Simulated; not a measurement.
# LiY3 (Fm-3m): convergence test of the k-point mesh in Python

How fine a k-point mesh does LiY3 (Fm-3m) need? Aim: a convergence test of the k-point mesh, for LiY3 (Fm-3m), run from a script.

Program: an electronic-structure code, driven from Python. Level of theory: DFT PBE, plane waves, PAW. These are calculated values, not measurements.

## Step 1: The system

The structure is cubic, space group Fm-3m (No. 225). Conventional cell: a = 7.800 Å, b = 7.800 Å, c = 7.800 Å, α = 90.00°, β = 90.00°, γ = 90.00°. Around Li (site symmetry m-3m) lie 8 Y at 3.38 Å. Y (site symmetry -43m) is surrounded by 4 Li at 3.38 Å and 4 Y at 3.38 Å. Y (site symmetry m-3m) is surrounded by 8 Y at 3.38 Å.

The script holds or builds the structure itself.

## Step 2: Script

kconv_liy3.py reads:

```python
"""Convergence of LiY3 with the k-point mesh."""

import dft as az
import numpy as np
from tabulate import tabulate


def main() -> None:
    vectors = np.array([
        [0.0, 3.899852, 3.899852],
        [3.899852, 0.0, 3.899852],
        [3.899852, 3.899852, 0.0],
    ])
    crystal = (
        az.Lattice.of(vectors)
        .atom("Li", (0.0, 0.0, 0.0))
        .atom("Y", (0.25, 0.25, 0.25))
        .atom("Y", (0.75, 0.75, 0.75))
        .atom("Y", (0.5, 0.5, 0.5))
    )

    calculation = (
        crystal.calculation()
        .occupations("fermi_dirac")
        .accuracy("medium")
        .mixing("msr1", preconditioner="local_kerker")
        .scf(tolerance=1e-09, max_iterations=150)
        .functional("PBE")
        .band_table()
    )

    rows = []
    for value in [(2, 2, 2), (3, 3, 3), (4, 4, 4), (5, 5, 5), (6, 6, 6)]:
        data = calculation.kpoints(*value).run().report
        rows.append((value, data["free_energy_ev"] / len(data["lattice"]["sites"]), data["n_iterations"], data["gap_by_band_count_ev"], data["n_kpoints"]))

    print(tabulate(rows, headers=["mesh", "F/atom (eV)", "iterations", "gap by band count (eV)", "k-points"], floatfmt=".4f", tablefmt="simple"))

    # the last row is the reference
    for row in rows[:-1]:
        shift = 1000 * (row[1] - rows[-1][1])
        print(f"{row[0]}: {shift:+.2f} meV/atom" + ("  (within 2 meV)" if abs(shift) < 2 else ""))


if __name__ == "__main__":
    main()
```

## Step 3: The calls as engine input

The package turns the script's settings into the engine's input (first run):

```yaml
crystal:
  lattice:
    - [0.0, 3.899852, 3.899852]
    - [3.899852, 0.0, 3.899852]
    - [3.899852, 3.899852, 0.0]
  atoms:
    - { symbol: Li, position: [0.0, 0.0, 0.0] }
    - { symbol: "Y", position: [0.25, 0.25, 0.25] }
    - { symbol: "Y", position: [0.75, 0.75, 0.75] }
    - { symbol: "Y", position: [0.5, 0.5, 0.5] }
accuracy: medium
kpoints:
  mp_grid:
    grid: [2, 2, 2]
hamiltonian:
  xc: pbe
scf:
  max_iter: 150
  convergence:
    dr2_threshold: 1.0e-09
  mixing:
    algorithm: msr1
    preconditioner: local_kerker
  occupations:
    method: fermi_dirac
output:
  eigenvalues: true
```

## Step 4: Running it

The run is started by

```
$ python kconv_liy3.py
```

Output:

```text
DeckWarning: basis.ecutwfc = 420 eV, auto-derived from the records' recommended cutoffs: set by Li (normal level)
mesh         F/atom (eV)    iterations    gap by band count (eV)    k-points
---------  -------------  ------------  ------------------------  ----------
(2, 2, 2)     -2937.4713             7                   -0.8418           3
(3, 3, 3)     -2937.4950             6                   -0.3420           4
(4, 4, 4)     -2937.5005             7                   -0.8266           8
(5, 5, 5)     -2937.5019             7                   -0.5802          10
(6, 6, 6)     -2937.5015             7                   -0.8260          16
(2, 2, 2): +30.24 meV/atom
(3, 3, 3): +6.49 meV/atom
(4, 4, 4): +1.02 meV/atom  (within 2 meV)
(5, 5, 5): -0.38 meV/atom  (within 2 meV)
```

(Warnings from the package without file and line.)

It took 4.8 s on 1 thread, shared host.

## Step 5: What changed from run to run

The engine's inputs for some of the other runs:

Run 2, against run 1:

```diff
@@ -14 +14 @@
-    grid: [2, 2, 2]
+    grid: [3, 3, 3]
```

Run 4, against run 1:

```diff
@@ -14 +14 @@
-    grid: [2, 2, 2]
+    grid: [5, 5, 5]
```

Run 5, against run 1:

```diff
@@ -14 +14 @@
-    grid: [2, 2, 2]
+    grid: [6, 6, 6]
```

Lines on the test bed's own set-up are left out of the output.

## Step 6: The runs side by side

From the records of these 5 runs:

| run | k mesh | energy from run 5 (meV/atom) | SCF cycles | CPU time (s) |
| --- | --- | --- | --- | --- |
| 1 | [2, 2, 2] | 30.24 | 7 | 0.47 |
| 2 | [3, 3, 3] | 6.49 | 6 | 0.47 |
| 3 | [4, 4, 4] | 1.02 | 7 | 0.82 |
| 4 | [5, 5, 5] | -0.38 | 7 | 0.98 |
| 5 | [6, 6, 6] | 0.00 | 7 | 1.3 |

Energies are free energies F = E - TS of the smeared occupations. 

## Step 7: Results

| quantity | value |
| --- | --- |
| runs compared | 5 |
| last run but one, from the last | -0.38 meV/atom |
| within 5 meV/atom of the last run from | [4, 4, 4] |

From 4×4×4 on it stays within 2 meV an atom of the value at 6×6×6; the first row (2×2×2) is off by 30.2 meV and the last but one by 0.38 meV. This holds for F at a smearing of 0.1 eV; a narrower one needs a denser mesh. Caveats:
- The structure comes from a database of computed cells and needn't be a stable or known phase.
- Shifts are counted from the finest mesh, which is itself no proven limit.
